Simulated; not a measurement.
# Pb in [Hg] 6p2: an all-electron calculation

Aim: the levels, the sizes of the orbitals and the parts of the energy of neutral lead.

The numbers are computed with a radial shooting solver on a logarithmic mesh, Libxc functionals (scalar-relativistic Kohn-Sham, BLYP, spin-polarised, spherical densities, finite nucleus; open shells are filled with parallel spins first), except any that are marked as measured or tabulated.

### Step 1. The atom as given

```
element            : lead (Z = 82)
charge             : 0
electrons          : 82
configuration      : [Hg] 6p2
nuclear rms radius : 5.5012 fm
```

Outer shells as boxes (Hund's rule):

Pb
```
[Hg] core
6p [↑ ][↑ ][  ]
```

### Step 2. The calculation

The run's settings:

```text
Z 82
configuration [Hg] 6p2
relativity scalar-relativistic
functional b88,lyp
spin polarised
nucleus finite rms 5.5012 fm
c 137.035999084
```

Started as:

```
$ python run_ks.py task.json out
```

The same process makes all the runs of this session.

Q: Predict the outcome of this run.

As calculated:

| quantity | value |
| --- | --- |
| total energy | -20877.1393 hartree |
| exchange-correlation share of it | 1.86 % |
| −T/E | 1.1295 |
| highest occupied level | 6p up, -3.723 eV |
| most extended occupied level | 6p up, <r> = 3.34 bohr |
| radius at density 0.001 e/bohr³ | 4.75 bohr |
| maxima of the radial density | 4 |
| ionisation energy, NIST | 7.417 (exp.) eV |

6 principal shells are occupied and 4 maxima appear in the radial density; where shells overlap, one shows as a shoulder or not at all. −T/E is 1.129: with relativity the kinetic term as defined here no longer equals −E. Minus the highest eigenvalue, 3.723 eV, is 50 % of the tabulated ionisation energy (7.417 eV); the potential of a semilocal functional falls off too fast, so its top eigenvalue is too shallow. Open shells are spherical and high-spin; term and fine-structure splittings are not resolved. Spin-orbit splitting is averaged out at the scalar-relativistic level.

**Sources of the measured values.**

From NIST: ionisation energy of Pb 7.41668 eV.

Cost: the run behind this needed 0.29 s (wall time) on one thread (processor not recorded).
